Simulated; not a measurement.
# MoRu (P-6m2): notebook

The runs below take MoRu through single point, equation of state, with PBEsol.

Everything below comes from runs of the program. Logs are shortened: lines on timing, memory, paths and dates and some standing lists are left out, and cuts for length are marked.

### Step 1. The structure

The structure is hexagonal, space group P-6m2 (No. 187). The conventional cell has a = 2.777 Å, b = 2.777 Å, c = 4.464 Å, α = 90.00°, β = 90.00°, γ = 120.00°. Around Ru (site symmetry -6m2) lie 6 Mo at 2.75 Å and 6 Ru at 2.78 Å. Mo (site symmetry -6m2) is surrounded by 6 Ru at 2.75 Å and 6 Mo at 2.78 Å.

The cell comes from a database or a generator and needn't be the stable form of this composition.

### Step 2. Single point, PBEsol, 14.02 Å³/atom (volume scaled by 0.94)

The input, input.yaml:

```yaml
crystal:
  lattice:
    - [2.7207169523, 0.0, 0.0]
    - [-1.3603584762, 2.3562099972, 0.0]
    - [0.0, 0.0, 4.3725853706]
  atoms:
    - { symbol: Ru, position: [0.3333333333, 0.6666666667, 0.5] }
    - { symbol: Mo, position: [0.6666666667, 0.3333333333, 0.0] }
hamiltonian:
  xc: pbesol
  pseudopotentials: { kind: paw }
kpoints:
  mp_grid: { grid: [11, 11, 6] }
scf:
  occupations: { method: fermi_dirac, width: 0.05 }
output:
  forces: true
  stress: true
  eigenvalues: true
  write_density: true
  write_potential: true
  elf: true
  volumetric_format: npy
```

Potentials or basis: built-in PAW.

Started as:

```
> dft run input.yaml --threads 2 --pin off --max-ram 5632MiB --backend cpu --events-out ev --progress --plain --runs-dir out
```

Log:

```text
Warning: RAYON_NUM_THREADS=2 ignored (pool sized by the plan → 2); use --threads N
Engine: dft, x86_64-unknown-linux-gnu
Pseudopotentials: kind: paw
Pseudopotential: Ru, paw, valence charge 16, recommended cutoff 420 eV (normal), Ru.paw
Pseudopotential: Mo, paw, valence charge 14, recommended cutoff 420 eV (normal), Mo.paw
Functional definition: PBEsol
  exchange = pbesol_x
  correlation = pbesol_c
Crystal: 2 atoms, lattice volume = 28.031 Å³
Basis set: ecut = 420 eV, 549 PW (Γ), exchange–correlation on 40×40×60 points (8 copies of the dense FFT grid, shifted against one another)
Bands: 19, of which v1, the nominal top of the filled ones, is band 15 counted from 1 (14 counted from 0)
Symmetry: 12 space group operations
Space group: P-6m2 (ITA 187), of the structure as read, at distance tolerance 3.0e-5 Å
k-points: 64 of 726 (time reversal used)
Non-local potential: Ru, projectors of the file, l = 0: 3, l = 1: 2, l = 2: 2, l = 3: 1
Non-local potential: Mo, projectors of the file, l = 0: 3, l = 1: 2, l = 2: 2, l = 3: 1
PAW form: soft (Blöchl's): semilocal exchange-correlation on the pseudo side does not see the compensation charge
PAW frozen core: Ru, regenerated for the run's functional, and the local potential with it (the file was generated under x = pbe(κ = 0.804, μ = 0.2195149727645171), c = pbe(β = 0.06672455060314922))
PAW frozen core: Mo, regenerated for the run's functional, and the local potential with it (the file was generated under x = pbe(κ = 0.804, μ = 0.2195149727645171), c = pbe(β = 0.06672455060314922))
PAW one-centre angular grid: Ru, 590 points (default); XC on 64 Gauss nodes
PAW one-centre angular grid: Mo, 590 points (default); XC on 64 Gauss nodes
Initial density: superposition of atomic densities (neutral atoms: chi_scale 0, normalization atom), corrected by the library's trained network
Initial wavefunctions: pseudopotential atomic-orbital guess
Functional: x = pbesol(κ = 0.804, μ = 0.12345679012345678), c = pbesol(β = 0.046)
SCF iter   1: F=—  HF=-10713.829663 eV  |F-HF|=—  |Δ(HF+E_count)|=         —  Δρ=1.07e-2  dr2=3.11e-2  ethr=1.77e-3  ⟨swp⟩=5.2  Hψ=5107  notcnv=0
preconditioner: auto → none  [metal: Δε(μ)=0.023 eV  Ē_g=5.353 eV  σ=0.050 eV  W_gap=0.12  n_scr=8 (ndim 8)  ℏωp=26.2 eV  f_vac=0.000  D(μ)=2.27/eV (n_scr^D=22)  sad-step TF]
SCF iter   2: F=—  HF=-10713.828414 eV  |F-HF|=—  |Δ(HF+E_count)|=   1.25e-3  Δρ=6.81e-3  dr2=2.07e-2  ethr=1.04e-4  ⟨swp⟩=1.3  Hψ=1749  notcnv=0
SCF iter   3: F=—  HF=-10713.826562 eV  |F-HF|=—  |Δ(HF+E_count)|=   1.85e-3  Δρ=9.14e-4  dr2=1.83e-4  ethr=6.90e-5  ⟨swp⟩=1.0  Hψ=1215  notcnv=0
SCF iter   4: F=—  HF=-10713.826536 eV  |F-HF|=—  |Δ(HF+E_count)|=   2.67e-5  Δρ=3.35e-4  dr2=3.28e-5  ethr=6.10e-7  ⟨swp⟩=2.0  Hψ=2172  notcnv=0
SCF iter   5: F=—  HF=-10713.826545 eV  |F-HF|=—  |Δ(HF+E_count)|=   9.12e-6  Δρ=7.35e-5  dr2=1.11e-6  ethr=1.09e-7  ⟨swp⟩=2.0  Hψ=2026  notcnv=0
SCF iter   6: F=-10713.826545 eV  HF=-10713.826545 eV  |F-HF|=6.16e-9  |Δ(HF+E_count)|=   3.29e-8  Δρ=1.15e-5  dr2=1.52e-8  ethr=3.33e-10  ⟨swp⟩=9.0  Hψ=8311  notcnv=0
SCF 1 converged in 6 iterations: F = -10713.826545 eV  dr2 = 1.52e-8
SCF converged after 6 iterations
Free energy (F): -10713.826545 eV
Harris-Foulkes:  -10713.826545 eV  (|F-HF|=6.16e-9)
Internal energy: -10713.807612 eV  (E = F + TS)
E sigma→0 (E₀):  -10713.817078 eV
Entropy (-TS):   -0.018933 eV (-9.467 meV/atom)
Fermi energy:    22.742598 eV
--- Per-component energies (eV) ---
  E_band       = -83.749269
  E_kinetic    = 959.547824
  E_local      = -2022.403465  (includes V_loc(G=0)·N_el)
  E_nonlocal   = 490.243764
  E_hartree    = 663.156620
  E_xc         = -373.327142
  E_vxc        = -469.086535  (∫ρ·V_xc dr)
  E_paw        = -6543.772468  (= ΣΔE_a)
  E_vpaw       = -368.364584  (= ΣTr[D̂ρ^β])
  E_aug_tail   = -0.000156  (compensation charges beyond the density's cutoff)
  E_ewald      = -3887.715185
  E_core_change = 0.462595  (= ΣΔE_core)
  E_smearing   = -0.018933  (= −TS)
  E_closure    = -0.000000  (closes the sum)
  Σ components = -10713.826545   (vs F -10713.826545, Δ=0.00e0)
--- Forces (eV/Å), atoms counted from 1 ---
  atom   1  Ru    -0.00000000     0.00000000     0.00000000
  atom   2  Mo     0.00000000    -0.00000000     0.00000000
  max |Σ_I F_I| component: 1.85e-17 eV/Å
--- Stress (GPa, compression-positive) ---
        7.436035       0.000000       0.000000
        0.000000       7.436035       0.000000
        0.000000       0.000000       5.024751
  P = ⅓ Tr σ = 6.6323 GPa (66.323 kbar)
--- Band table (eV; the first three rows and the last of 64) ---
  k-point 0: bands = ["-49.6906", "-37.8417", "-19.7541", "-19.3461", "-19.3461", "-11.9624", "-11.1564", "-11.1564", "15.3626", "17.2278", "20.7878", "20.7878", "21.2465", "22.3673", "22.3673", "22.3930", "22.3930", "24.5354", "25.8998"]
  k-point 1: bands = ["-49.6905", "-37.8428", "-19.7406", "-19.3459", "-19.3459", "-11.9878", "-11.1569", "-11.1569", "15.6726", "17.3265", "20.7046", "20.7046", "21.0769", "21.9134", "21.9134", "23.0048", "23.0048", "23.7001", "25.9198"]
  k-point 2: bands = ["-49.6902", "-37.8450", "-19.7135", "-19.3455", "-19.3455", "-12.0388", "-11.1579", "-11.1579", "16.4690", "17.5271", "20.6006", "20.6006", "20.7031", "21.5254", "21.5254", "22.1114", "23.7494", "23.7494", "25.8459"]
  k-point 63: bands = ["-49.5771", "-37.5775", "-19.9194", "-19.7768", "-19.6051", "-12.2746", "-12.0052", "-11.7660", "18.5576", "18.5901", "19.3773", "19.6110", "20.5651", "21.3968", "22.6970", "23.1131", "25.0892", "26.2008", "30.9433"]
```

Wall time 3.3 s (2 threads of Intel Xeon at 2.70GHz, shared host); peak memory 0.36 GiB.

What came out:

```
Free energy            : -10713.8265 eV
Pressure               : 6.6 GPa
Band gap on the k mesh : none (metal or under the smearing width)
```

Caveat: the PAW data sets come from PBE, with cores solved anew for the run's functional, which leaves a small shift of forces and pressure.

### Step 3. Single point, PBEsol, 14.31 Å³/atom (volume scaled by 0.96)

input.yaml, as its differences from that of step 2:

```diff
@@ -2,5 +2,5 @@
   lattice:
-    - [2.7207169523, 0.0, 0.0]
-    - [-1.3603584762, 2.3562099972, 0.0]
-    - [0.0, 0.0, 4.3725853706]
+    - [2.7398775621, 0.0, 0.0]
+    - [-1.3699387811, 2.3728035721, 0.0]
+    - [0.0, 0.0, 4.4033792399]
   atoms:
@@ -19,5 +19 @@
   eigenvalues: true
-  write_density: true
-  write_potential: true
-  elf: true
-  volumetric_format: npy
```

Potentials or basis: built-in PAW.

Started as:

```
> dft run input.yaml --threads 2 --pin off --max-ram 5632MiB --backend cpu --events-out ev --progress --plain --runs-dir out
```

Run time: 2.5 s. Hardware: 2 threads of Intel Xeon at 2.70GHz, shared host; peak memory 0.36 GiB.

It converged, with:

| Property | Result |
| --- | --- |
| Free energy | -10713.8386 eV |
| Pressure | 0.0 GPa |
| Band gap on the k mesh | none (metal or under the smearing width) |

Caveat: the PAW data sets come from PBE, with cores solved anew for the run's functional, which leaves a small shift of forces and pressure.

### Step 4. Single point, PBEsol, 14.61 Å³/atom (volume scaled by 0.98)

input.yaml, as its differences from that of step 3:

```diff
@@ -2,5 +2,5 @@
   lattice:
-    - [2.7398775621, 0.0, 0.0]
-    - [-1.3699387811, 2.3728035721, 0.0]
-    - [0.0, 0.0, 4.4033792399]
+    - [2.7587738666, 0.0, 0.0]
+    - [-1.3793869333, 2.3891682518, 0.0]
+    - [0.0, 0.0, 4.4337483322]
   atoms:
```

Started as:

```
> dft run input.yaml --threads 2 --pin off --max-ram 5632MiB --backend cpu --events-out ev --progress --plain --runs-dir out
```

Wall time 2.2 s (2 threads of Intel Xeon at 2.70GHz, shared host); peak memory 0.36 GiB.

Results (log left out):

```
Free energy            : -10713.8272 eV
Pressure               : -6.0 GPa
Band gap on the k mesh : none (metal or under the smearing width)
```

Caveat: the PAW data sets come from PBE, with cores solved anew for the run's functional, which leaves a small shift of forces and pressure.

### Step 5. Single point, PBEsol, 14.91 Å³/atom

input.yaml, as its differences from that of step 4:

```diff
@@ -2,5 +2,5 @@
   lattice:
-    - [2.7587738666, 0.0, 0.0]
-    - [-1.3793869333, 2.3891682518, 0.0]
-    - [0.0, 0.0, 4.4337483322]
+    - [2.777414796, 0.0, 0.0]
+    - [-1.388707398, 2.4053117702, 0.0]
+    - [0.0, 0.0, 4.463707]
   atoms:
```

Started as:

```
> dft run input.yaml --threads 2 --pin off --max-ram 5632MiB --backend cpu --events-out ev --progress --plain --runs-dir out
```

Run time: 1.8 s. Hardware: 2 threads of Intel Xeon at 2.70GHz, shared host; peak memory 0.36 GiB.

Results (log left out):

| Property | Result |
| --- | --- |
| Free energy | -10713.7948 eV |
| Pressure | -11.3 GPa |
| Band gap on the k mesh | none (metal or under the smearing width) |

Caveat: the PAW data sets come from PBE, with cores solved anew for the run's functional, which leaves a small shift of forces and pressure.

### Step 6. Single point, PBEsol, 15.21 Å³/atom (volume scaled by 1.02)

input.yaml, as its differences from that of step 5:

```diff
@@ -2,5 +2,5 @@
   lattice:
-    - [2.777414796, 0.0, 0.0]
-    - [-1.388707398, 2.4053117702, 0.0]
-    - [0.0, 0.0, 4.463707]
+    - [2.7958088075, 0.0, 0.0]
+    - [-1.3979044038, 2.4212414515, 0.0]
+    - [0.0, 0.0, 4.493268835]
   atoms:
```

Potentials or basis: built-in PAW.

Started as:

```
> dft run input.yaml --threads 2 --pin off --max-ram 5632MiB --backend cpu --events-out ev --progress --plain --runs-dir out
```

It took 2 s on 2 threads of Intel Xeon at 2.70GHz, shared host; peak memory 0.36 GiB.

Results (log left out):

| Quantity | Value |
| --- | --- |
| Free energy | -10713.7437 eV |
| Pressure | -16.0 GPa |
| Band gap on the k mesh | none (metal or under the smearing width) |

Caveat: the PAW data sets come from PBE, with cores solved anew for the run's functional, which leaves a small shift of forces and pressure.

### Step 7. Single point, PBEsol, 15.51 Å³/atom (volume scaled by 1.04)

input.yaml, as its differences from that of step 6:

```diff
@@ -2,5 +2,5 @@
   lattice:
-    - [2.7958088075, 0.0, 0.0]
-    - [-1.3979044038, 2.4212414515, 0.0]
-    - [0.0, 0.0, 4.493268835]
+    - [2.8139639189, 0.0, 0.0]
+    - [-1.4069819594, 2.4369642391, 0.0]
+    - [0.0, 0.0, 4.5224467229]
   atoms:
@@ -19 +19,5 @@
   eigenvalues: true
+  write_density: true
+  write_potential: true
+  elf: true
+  volumetric_format: npy
```

Started as:

```
> dft run input.yaml --threads 2 --pin off --max-ram 5632MiB --backend cpu --events-out ev --progress --plain --runs-dir out
```

Wall time 2.7 s (2 threads of Intel Xeon at 2.70GHz, shared host); peak memory 0.37 GiB.

Results (log left out):

```yaml
Free_energy: -10713.6760 eV
Pressure: -20.3 GPa
Band_gap_on_the_k_mesh: none (metal or under the smearing width)
```

Caveat: the PAW data sets come from PBE, with cores solved anew for the run's functional, which leaves a small shift of forces and pressure.

### Step 8. Single point, PBEsol, 15.80 Å³/atom (volume scaled by 1.06)

input.yaml, as its differences from that of step 7:

```diff
@@ -2,5 +2,5 @@
   lattice:
-    - [2.8139639189, 0.0, 0.0]
-    - [-1.4069819594, 2.4369642391, 0.0]
-    - [0.0, 0.0, 4.5224467229]
+    - [2.8318877392, 0.0, 0.0]
+    - [-1.4159438696, 2.4524867228, 0.0]
+    - [0.0, 0.0, 4.5512528927]
   atoms:
@@ -19,5 +19 @@
   eigenvalues: true
-  write_density: true
-  write_potential: true
-  elf: true
-  volumetric_format: npy
```

Started as:

```
> dft run input.yaml --threads 2 --pin off --max-ram 5632MiB --backend cpu --events-out ev --progress --plain --runs-dir out
```

It took 2 s on 2 threads of Intel Xeon at 2.70GHz, shared host; peak memory 0.36 GiB.

It converged, with:

- Free energy: -10713.5934 eV
- Pressure: -24.0 GPa
- Band gap on the k mesh: none (metal or under the smearing width)

Caveat: the PAW data sets come from PBE, with cores solved anew for the run's functional, which leaves a small shift of forces and pressure.

### Step 9. Equation of state, PBEsol

Potentials or basis: built-in PAW.

This step only gathers the single runs of the series.

What came out:

```yaml
Equilibrium_volume: 14.31 Å³/atom
Bulk_modulus_at_fixed_shape_and_positions: 303 GPa
Pressure_derivative_of_the_bulk_modulus: 4.5
```

Energy against volume, from the lowest point:
```csv
volume (Å³/atom),energy (meV/atom)
14.015,6.02
14.314,0.00
14.612,5.71
14.910,21.90
15.208,47.44
15.506,81.30
15.805,122.58
```

Caveat: the cell was scaled at fixed shape and fractional positions, which overstates the stiffness of a crystal with free parameters, most of all of layers and chains.
